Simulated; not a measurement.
**CH6FInOSi: single points with varied inputs**

How do the results and run time of CH6FInOSi respond when the settings are drawn wide?

Program: an electronic-structure code, Gaussian basis. Level of theory: the settings change from run to run. These are calculated values, not measurements.

**1. The geometry**

The structure was relaxed beforehand with PBE0-D4 in a triple-zeta def2 set. In takes a core potential in def2 sets; no spin-orbit term is included.

SMILES `[F][InH][CH2]O[SiH3]`, 11 atoms, charge 0, spin multiplicity 1.

Atoms are counted from 1 here; the program's logs count them from 0.

Bond lengths: F1–In2 1.973 Å, In2–C3 2.191 Å, In2–H6 1.708 Å, C3–O4 1.420 Å, C3–H7 1.091 Å, C3–H8 1.094 Å, O4–Si5 1.636 Å, Si5–H9 1.478 Å, Si5–H10 1.484 Å, Si5–H11 1.515 Å. Angles: F1–In2–C3 107.6°, F1–In2–H6 111.3°, C3–In2–H6 140.7°, In2–C3–O4 111.9°, In2–C3–H7 110.2°, In2–C3–H8 107.7°, O4–C3–H7 107.8°, O4–C3–H8 111.0°, H7–C3–H8 108.2°, C3–O4–Si5 118.7°, O4–Si5–H9 108.8°, O4–Si5–H10 113.7°, O4–Si5–H11 105.5°, H9–Si5–H10 111.5°, H9–Si5–H11 110.4°, H10–Si5–H11 106.7°.

As a file:

```mol
CH6FInOSi
  3D, bonds by distance, orders not assigned

 11 10  0  0  0  0  0  0  0  0999 V2000
   -2.6006    0.7401    1.1720 F   0  0
   -0.6530    0.7334    1.4857 In  0  0
    0.1456   -1.1340    0.6636 C   0  0
    1.0595   -0.8973   -0.3975 O   0  0
    0.6615    0.1971   -1.5467 Si  0  0
   -0.1670    2.0878    2.4057 H   0  0
    0.6726   -1.6919    1.4393 H   0  0
   -0.7017   -1.7375    0.3240 H   0  0
    1.8820    0.5685   -2.2933 H   0  0
   -0.4162   -0.2608   -2.4581 H   0  0
    0.1172    1.3945   -0.7949 H   0  0
  1  2  8  0
  2  3  8  0
  3  4  8  0
  4  5  8  0
  2  6  8  0
  3  7  8  0
  3  8  8  0
  5  9  8  0
  5 10  8  0
  5 11  8  0
M  END
```

**2. wB97M-V/def2-TZVPP**

Input file in.yaml:

```yaml
crystal:
  periodic: [false, false, false]
  atoms:
    - {symbol: F, position_ang: [-2.600637, 0.740091, 1.172039]}
    - {symbol: In, position_ang: [-0.653019, 0.733388, 1.485691]}
    - {symbol: C, position_ang: [0.145645, -1.133954, 0.663638]}
    - {symbol: O, position_ang: [1.059529, -0.897271, -0.397451]}
    - {symbol: Si, position_ang: [0.661502, 0.197051, -1.546690]}
    - {symbol: H, position_ang: [-0.167035, 2.087775, 2.405687]}
    - {symbol: H, position_ang: [0.672632, -1.691884, 1.439348]}
    - {symbol: H, position_ang: [-0.701739, -1.737483, 0.323962]}
    - {symbol: H, position_ang: [1.882041, 0.568528, -2.293266]}
    - {symbol: H, position_ang: [-0.416173, -0.260779, -2.458075]}
    - {symbol: H, position_ang: [0.117243, 1.394538, -0.794891]}
basis:
  gaussian: {orbitals: def2-TZVPP}
hamiltonian: {xc: {name: wB97M-V}}
```

Run with:

```bash
$ dft run in.yaml --threads 4 --pin off --events-out ev --progress --plain --max-ram 10444MiB
```

Standard output (excerpt; [...] marks lines left out):

```text
Functional definition: wB97M-V
  name "wB97M-V"
  cite "Mardirossian & Head-Gordon, J. Chem. Phys. 144, 214110 (2016) doi:10.1063/1.4952647"
  cite "Becke, J. Chem. Phys. 107, 8554 (1997) doi:10.1063/1.475007"
  cite "Vydrov & Van Voorhis, J. Chem. Phys. 133, 244103 (2010) doi:10.1063/1.3521275"
  # Of w^i u^j: cxij and so on, Table III.
[...]
  gx(w, u) = 1 - cx + cx01*u + cx10*w
  gss(w, u) = css00 + css04*u^4 + css10*w + css20*w^2 + css43*w^4*u^3
  gos(w, u) = cos00 + cos10*w + (cos20 + cos21*u)*w^2 + (cos60 + cos61*u)*w^6
[...]
      + integral(e_c_pw_mod_opposite_spin*gos(b97_w_opposite, b97_u_opposite)) + vv10(b, c)
1556 factors; their error is unknown
358 factors; integrals over basis functions are off by at most 9.8e-6 eV
[...]
mean field -18949.84524251 eV, -696.3939679958 hartree, gradient 4.7e-5 eV, S^2 0.000000; 0 other end points of the search recorded, 0 dependent functions left out
reference -18949.84532047 eV, -696.3939708608 hartree; 32, 32 occupied and 237, 237 virtual orbitals, 1556 factors
Total energy: -18949.84532047 eV, -696.3939708608 hartree
```

Run time: 9.5 s. Hardware: 4 threads of Intel Xeon Platinum 8375C at 2.90GHz, shared host; peak memory 0.83 GiB.

**3. HSE06/def2-TZVP**

This run has atoms shaken by 0.03 Å, D3(BJ) with three-body dispersion, high accuracy.

Input file in.yaml:

```yaml
crystal:
  periodic: [false, false, false]
  atoms:
    - {symbol: F, position_ang: [-2.559592, 0.714775, 1.155743]}
    - {symbol: In, position_ang: [-0.636129, 0.737759, 1.457919]}
    - {symbol: C, position_ang: [0.172719, -1.122089, 0.658001]}
    - {symbol: O, position_ang: [1.072895, -0.919288, -0.470723]}
    - {symbol: Si, position_ang: [0.673021, 0.196323, -1.552473]}
    - {symbol: H, position_ang: [-0.182226, 2.025992, 2.433250]}
    - {symbol: H, position_ang: [0.701383, -1.697527, 1.398672]}
    - {symbol: H, position_ang: [-0.732737, -1.656860, 0.294134]}
    - {symbol: H, position_ang: [1.845682, 0.588848, -2.326535]}
    - {symbol: H, position_ang: [-0.393082, -0.261835, -2.470522]}
    - {symbol: H, position_ang: [0.089228, 1.379799, -0.838518]}
basis:
  gaussian: {orbitals: def2-TZVP}
hamiltonian: {xc: {name: HSE06}, dispersion: d3bjatm}
accuracy: high
output: {forces: true}
```

Same command.

Standard output (excerpt; [...] marks lines left out):

```text
Functional definition: HSE06
  name "HSE06"
  cite "Heyd, Scuseria & Ernzerhof, J. Chem. Phys. 118, 8207 (2003) doi:10.1063/1.1564060"
  cite "Krukau, Vydrov, Izmaylov & Scuseria, J. Chem. Phys. 125, 224106 (2006) doi:10.1063/1.2404663"
  cite "Heyd & Scuseria, J. Chem. Phys. 120, 7274 (2004) doi:10.1063/1.1668634"
  cite "Ernzerhof & Perdew, J. Chem. Phys. 109, 3313 (1998) doi:10.1063/1.476928"
  cite "Perdew, Burke & Ernzerhof, Phys. Rev. Lett. 77, 3865 (1996) doi:10.1103/PhysRevLett.77.3865"
  parent pbe
[...]
  # The whole range is PBE's own exchange, as in plane waves. The composition of these papers is wPBEh.
[...]
4127 factors; integrals over basis functions are off by at most 2.3e-8 eV
126 factors; integrals over basis functions are off by at most 2.2e-9 eV
[...]
Atom 1 at    -0.636129     0.737759     1.457919 Å, force     0.451492    -0.172363     0.032183 eV/Å
Atom 2 at     0.172719    -1.122089     0.658001 Å, force    -0.374615     0.161606    -1.441197 eV/Å
Atom 3 at     1.072895    -0.919288    -0.470723 Å, force    -0.174968    -0.596309     1.581648 eV/Å
Atom 4 at     0.673021     0.196323    -1.552473 Å, force    -0.507239     0.263353    -0.898961 eV/Å
Atom 5 at    -0.182226     2.025992     2.433250 Å, force     0.113225     0.349132     0.188173 eV/Å
Atom 6 at     0.701383    -1.697527     1.398672 Å, force     0.133280    -0.300758     0.242307 eV/Å
Atom 7 at    -0.732737    -1.656860     0.294134 Å, force     0.582092    -0.003857     0.341384 eV/Å
Atom 8 at     1.845682     0.588848    -2.326535 Å, force     0.371431     0.147158    -0.127382 eV/Å
Atom 9 at    -0.393082    -0.261835    -2.470522 Å, force    -0.121106    -0.006766    -0.070294 eV/Å
Atom 10 at     0.089228     1.379799    -0.838518 Å, force    -0.005794     0.185136     0.265329 eV/Å
Dipole moment:     0.553552    -0.077859     0.020048 e Å
```

Wall time 18 s (4 threads of Intel Xeon Platinum 8375C at 2.90GHz, shared host); peak memory 1.5 GiB.

Largest force 1.699 eV/Å, dipole 2.69 D.

**4. CAM-B3LYP/ANO-RCC-VTZP**

Set apart from the defaults: charge +1, multiplicity 2, the search for lower states set to full.

Input file in.yaml:

```yaml
crystal:
  periodic: [false, false, false]
  atoms:
    - {symbol: F, position_ang: [-2.600637, 0.740091, 1.172039]}
    - {symbol: In, position_ang: [-0.653019, 0.733388, 1.485691]}
    - {symbol: C, position_ang: [0.145645, -1.133954, 0.663638]}
    - {symbol: O, position_ang: [1.059529, -0.897271, -0.397451]}
    - {symbol: Si, position_ang: [0.661502, 0.197051, -1.546690]}
    - {symbol: H, position_ang: [-0.167035, 2.087775, 2.405687]}
    - {symbol: H, position_ang: [0.672632, -1.691884, 1.439348]}
    - {symbol: H, position_ang: [-0.701739, -1.737483, 0.323962]}
    - {symbol: H, position_ang: [1.882041, 0.568528, -2.293266]}
    - {symbol: H, position_ang: [-0.416173, -0.260779, -2.458075]}
    - {symbol: H, position_ang: [0.117243, 1.394538, -0.794891]}
basis:
  gaussian: {orbitals: ANO-RCC-VTZP}
total_charge: 1
magnetization: {spin_polarized: true, initial_magnetization: 1}
hamiltonian: {xc: {name: CAM-B3LYP}}
scf: {lower_state_search: full}
output: {forces: true}
```

Same command.

Standard output (excerpt; [...] marks lines left out):

```text
Functional definition: CAM-B3LYP
  name "CAM-B3LYP"
  cite "Yanai, Tew & Handy, Chem. Phys. Lett. 393, 51 (2004) doi:10.1016/j.cplett.2004.06.011"
  cite "Iikura, Tsuneda, Yanai & Hirao, J. Chem. Phys. 115, 3540 (2001) doi:10.1063/1.1383587"
  cite "Becke, Phys. Rev. A 38, 3098 (1988) doi:10.1103/PhysRevA.38.3098"
  cite "Lee, Yang & Parr, Phys. Rev. B 37, 785 (1988) doi:10.1103/PhysRevB.37.785"
  cite "Vosko, Wilk & Nusair, Can. J. Phys. 58, 1200 (1980) doi:10.1139/p80-159"
[...]
  # Exact exchange under (alpha + beta erf(omega r))/r, Becke's under what is left of 1/r.
[...]
2083 factors; their error is unknown
514 factors; integrals over basis functions are off by at most 1.3e-5 eV
[...]
mean field -173826.65722643 eV, -6388.0118291314 hartree, gradient 5.3e-5 eV, S^2 0.761559; 4 other end points of the search recorded, 0 dependent functions left out
[...]
Atom 1 at    -0.653019     0.733388     1.485691 Å, force    -1.892852     1.799843     0.426428 eV/Å
Atom 2 at     0.145645    -1.133954     0.663638 Å, force     2.962143    -2.781354    -2.554953 eV/Å
Atom 3 at     1.059529    -0.897271    -0.397451 Å, force    -1.683098    -0.815504     3.863124 eV/Å
Atom 4 at     0.661502     0.197051    -1.546690 Å, force    -0.384462     1.764591    -2.797381 eV/Å
Atom 5 at    -0.167035     2.087775     2.405687 Å, force     0.367662    -0.331156    -0.075626 eV/Å
Atom 6 at     0.672632    -1.691884     1.439348 Å, force     0.057901     0.512484     0.314548 eV/Å
Atom 7 at    -0.701739    -1.737483     0.323962 Å, force    -0.663537     0.766846    -0.052490 eV/Å
Atom 8 at     1.882041     0.568528    -2.293266 Å, force    -0.144791    -0.101925     0.332767 eV/Å
Atom 9 at    -0.416173    -0.260779    -2.458075 Å, force     0.132521    -0.125494     0.361259 eV/Å
Atom 10 at     0.117243     1.394538    -0.794891 Å, force     0.096736    -0.314563     0.218747 eV/Å
Dipole moment:     0.933918    -0.447258    -0.176896 e Å
```

It took 1.8 min on 4 threads of Intel Xeon Platinum 8375C at 2.90GHz, shared host; peak memory 3 GiB.

Largest force 4.800 eV/Å, ⟨S²⟩ 0.762.

**5. B2GP-PLYP/def2-mTZVPP**

Options: the search for lower states set to full.

in.yaml: that of step 4 with these lines changed.

```diff
@@ -15,7 +15,4 @@
 basis:
-  gaussian: {orbitals: ANO-RCC-VTZP}
-total_charge: 1
-magnetization: {spin_polarized: true, initial_magnetization: 1}
-hamiltonian: {xc: {name: CAM-B3LYP}}
+  gaussian: {orbitals: def2-mTZVPP}
+hamiltonian: {xc: {name: B2GP-PLYP}}
 scf: {lower_state_search: full}
-output: {forces: true}
```

Launched as before.

Standard output (excerpt; [...] marks lines left out):

```text
Functional definition: B2GP-PLYP
  name "B2GP-PLYP"
  cite "Karton, Tarnopolsky, Lamère, Schatz & Martin, J. Phys. Chem. A 112, 12868 (2008) doi:10.1021/jp801805p"
  cite "Becke, Phys. Rev. A 38, 3098 (1988) doi:10.1103/PhysRevA.38.3098"
  cite "Lee, Yang & Parr, Phys. Rev. B 37, 785 (1988) doi:10.1103/PhysRevB.37.785"
[...]
1573 factors; integrals over basis functions are off by at most 1.1e-3 eV
[...]
mean field -18924.68453456 eV, -695.4693290332 hartree, gradient 8.2e-6 eV, S^2 0.000000; 0 other end points of the search recorded, 0 dependent functions left out
12 core orbitals not correlated: weight in the atoms' cores, before any rotation towards them, 1.000 or more for the frozen orbitals, at most 0.000 for the correlated occupied ones
reference -18924.68468740 eV, -695.4693346500 hartree; 20, 20 occupied and 128, 128 virtual orbitals, 1573 factors
second order -25.55882168 eV of doubles, -0.00000000 eV of singles
Total energy: -18933.88586320 eV, -695.8074716240 hartree
```

It took 3.9 s on 4 threads of Intel Xeon Platinum 8375C at 2.90GHz, shared host.

**6. wB97X/def2-mTZVPP**

This run has high accuracy.

in.yaml: that of step 5 with these lines changed.

```diff
@@ -16,3 +16,3 @@
   gaussian: {orbitals: def2-mTZVPP}
-hamiltonian: {xc: {name: B2GP-PLYP}}
-scf: {lower_state_search: full}
+hamiltonian: {xc: {name: wB97X}}
+accuracy: high
```

Launched as before.

Standard output (excerpt; [...] marks lines left out):

```text
Functional definition: wB97X
  name "wB97X"
  cite "Chai & Head-Gordon, J. Chem. Phys. 128, 084106 (2008) doi:10.1063/1.2834918"
  cite "Becke, J. Chem. Phys. 107, 8554 (1997) doi:10.1063/1.475007"
[...]
  # The coefficients of nought are those of the uniform gas.
[...]
      + exact_x_lr(omega)
[...]
      + integral(e_c_pw_opposite_spin*poly(b97_u_opposite, 1, cos1, cos2, cos3, cos4))
3431 factors; integrals over basis functions are off by at most 1.9e-8 eV
570 factors; integrals over basis functions are off by at most 2.5e-9 eV
[...]
mean field -18952.97898385 eV, -696.5091308659 hartree, gradient 5.0e-8 eV, S^2 0.000000; 0 other end points of the search recorded, 0 dependent functions left out
reference -18952.97897785 eV, -696.5091306455 hartree; 32, 32 occupied and 128, 128 virtual orbitals, 3431 factors
Total energy: -18952.97897785 eV, -696.5091306455 hartree
```

Wall time 19 s (4 threads of Intel Xeon Platinum 8375C at 2.90GHz, shared host); peak memory 1.3 GiB.

**7. revPBE/def2-mTZVPP**

This run has the search for lower states set to full.

in.yaml: that of step 6 with these lines changed.

```diff
@@ -16,3 +16,4 @@
   gaussian: {orbitals: def2-mTZVPP}
-hamiltonian: {xc: {name: wB97X}}
-accuracy: high
+hamiltonian: {xc: {name: revPBE}}
+scf: {lower_state_search: full}
+output: {forces: true}
```

Same command.

Standard output (excerpt; [...] marks lines left out):

```text
Functional definition: revPBE
  name "revPBE"
  cite "Zhang & Yang, Phys. Rev. Lett. 80, 890 (1998) doi:10.1103/PhysRevLett.80.890"
  cite "Perdew, Burke & Ernzerhof, Phys. Rev. Lett. 77, 3865 (1996) doi:10.1103/PhysRevLett.77.3865"
[...]
1443 factors; their error is unknown
[...]
mean field -18951.00057204 eV, -696.4364255731 hartree, gradient 3.4e-5 eV, S^2 0.000000; 1 other end points of the search recorded, 0 dependent functions left out
[...]
reference -18951.00066137 eV, -696.4364288558 hartree; 32, 32 occupied and 128, 128 virtual orbitals, 1443 factors
Total energy: -18951.00066137 eV, -696.4364288558 hartree
Atom 0 at    -2.600637     0.740091     1.172039 Å, force    -0.983781     0.015727    -0.140193 eV/Å
Atom 1 at    -0.653019     0.733388     1.485691 Å, force     0.625608     0.211046     0.320785 eV/Å
Atom 2 at     0.145645    -1.133954     0.663638 Å, force    -0.183056    -0.240460     0.226504 eV/Å
Atom 3 at     1.059529    -0.897271    -0.397451 Å, force     0.741105    -0.522005     0.121733 eV/Å
Atom 4 at     0.661502     0.197051    -1.546690 Å, force    -0.171434     0.526111    -0.611321 eV/Å
Atom 5 at    -0.167035     2.087775     2.405687 Å, force     0.082188     0.216358     0.151015 eV/Å
Atom 6 at     0.672632    -1.691884     1.439348 Å, force     0.155711    -0.169322     0.233732 eV/Å
Atom 7 at    -0.701739    -1.737483     0.323962 Å, force    -0.250822    -0.173912    -0.074658 eV/Å
Atom 8 at     1.882041     0.568528    -2.293266 Å, force     0.175222     0.036568    -0.106417 eV/Å
Atom 9 at    -0.416173    -0.260779    -2.458075 Å, force    -0.147677    -0.052147    -0.148016 eV/Å
Atom 10 at     0.117243     1.394538    -0.794891 Å, force    -0.043066     0.152036     0.026837 eV/Å
Dipole moment:     0.563396    -0.133215    -0.078570 e Å
```

Wall time 2.7 s (4 threads of Intel Xeon Platinum 8375C at 2.90GHz, shared host).

Largest force 0.994 eV/Å, dipole 2.81 D.

**8. wB97X/ANO-RCC-VTZP**

This run has charge -1, multiplicity 2.

in.yaml: that of step 7 with these lines changed.

```diff
@@ -15,5 +15,6 @@
 basis:
-  gaussian: {orbitals: def2-mTZVPP}
-hamiltonian: {xc: {name: revPBE}}
-scf: {lower_state_search: full}
+  gaussian: {orbitals: ANO-RCC-VTZP}
+total_charge: -1
+magnetization: {spin_polarized: true, initial_magnetization: 1}
+hamiltonian: {xc: {name: wB97X}}
 output: {forces: true}
```

The command is unchanged.

Standard output (excerpt; [...] marks lines left out):

```text
Functional definition: wB97X
  name "wB97X"
  cite "Chai & Head-Gordon, J. Chem. Phys. 128, 084106 (2008) doi:10.1063/1.2834918"
  cite "Becke, J. Chem. Phys. 107, 8554 (1997) doi:10.1063/1.475007"
[...]
  # The coefficients of nought are those of the uniform gas.
[...]
      + exact_x_lr(omega)
[...]
      + integral(e_c_pw_opposite_spin*poly(b97_u_opposite, 1, cos1, cos2, cos3, cos4))
2045 factors; their error is unknown
474 factors; integrals over basis functions are off by at most 8.2e-6 eV
[...]
mean field -173833.30821319 eV, -6388.2562483864 hartree, gradient 2.0e-5 eV, S^2 0.754412; 6 other end points of the search recorded, 0 dependent functions left out
[...]
reference -173833.30817744 eV, -6388.2562470727 hartree; 47, 46 occupied and 229, 230 virtual orbitals, 2045 factors
Total energy: -173833.30817744 eV, -6388.2562470727 hartree
Relativity: scalar
[...]
Atom 1 at    -0.653019     0.733388     1.485691 Å, force     0.878844    -0.146464     0.783066 eV/Å
Atom 2 at     0.145645    -1.133954     0.663638 Å, force    -0.439285     0.174546     0.855749 eV/Å
Atom 3 at     1.059529    -0.897271    -0.397451 Å, force     0.599176    -0.279847    -0.659207 eV/Å
Atom 4 at     0.661502     0.197051    -1.546690 Å, force    -0.246944     0.782091     0.022482 eV/Å
Atom 5 at    -0.167035     2.087775     2.405687 Å, force     0.029232     0.022569     0.075592 eV/Å
Atom 6 at     0.672632    -1.691884     1.439348 Å, force     0.015369    -0.019195    -0.181269 eV/Å
Atom 7 at    -0.701739    -1.737483     0.323962 Å, force     0.042842    -0.062743    -0.018440 eV/Å
Atom 8 at     1.882041     0.568528    -2.293266 Å, force     0.206931    -0.253453    -0.153041 eV/Å
Atom 9 at    -0.416173    -0.260779    -2.458075 Å, force     0.026917    -0.216169    -0.139797 eV/Å
Atom 10 at     0.117243     1.394538    -0.794891 Å, force     0.083265    -0.046868    -0.310808 eV/Å
Dipole moment:     0.477293    -0.175630    -0.299146 e Å
```

Wall time 2.1 min (4 threads of Intel Xeon Platinum 8375C at 2.90GHz, shared host); peak memory 3.3 GiB.

Largest force 1.228 eV/Å, ⟨S²⟩ 0.754.

**9. The runs in one table**

| level | charge | multiplicity | geometry | functions | energy (eV) | time |
| --- | --- | --- | --- | --- | --- | --- |
| wB97M-V/def2-TZVPP | 0 | 1 | relaxed | 269 | -18949.845 | 9.5 s |
| HSE06/def2-TZVP | 0 | 1 | shaken | 216 | -18943.852 | 18 s |
| CAM-B3LYP/ANO-RCC-VTZP | 1 | 2 | relaxed | 276 | -173826.657 | 1.8 min |
| B2GP-PLYP/def2-mTZVPP | 0 | 1 | relaxed | 160 | -18933.886 | 3.9 s |
| wB97X/def2-mTZVPP | 0 | 1 | relaxed | 160 | -18952.979 | 19 s |
| revPBE/def2-mTZVPP | 0 | 1 | relaxed | 160 | -18951.001 | 2.7 s |
| wB97X/ANO-RCC-VTZP | -1 | 2 | relaxed | 276 | -173833.308 | 2.1 min |

**10. Summary of results**

```
                                         quantity                        value
                                             runs                            7
                                         quickest    revPBE/def2-mTZVPP, 2.7 s
                                          slowest  wB97X/ANO-RCC-VTZP, 2.1 min
spread of total energies, same state and geometry                      19.1 eV
```

What this shows: wB97X/ANO-RCC-VTZP took 48 times as long as revPBE/def2-mTZVPP. The jobs differ in tasks and options as well as level. The totals spread over 19 eV; they can't be compared across methods or bases. At the PBE0-D4/def2-TZVP geometry and in the same state, the sound runs without point charges leave forces up to 0.99 eV/Å (revPBE/def2-mTZVPP), against 1.7 eV/Å where the atoms were moved.
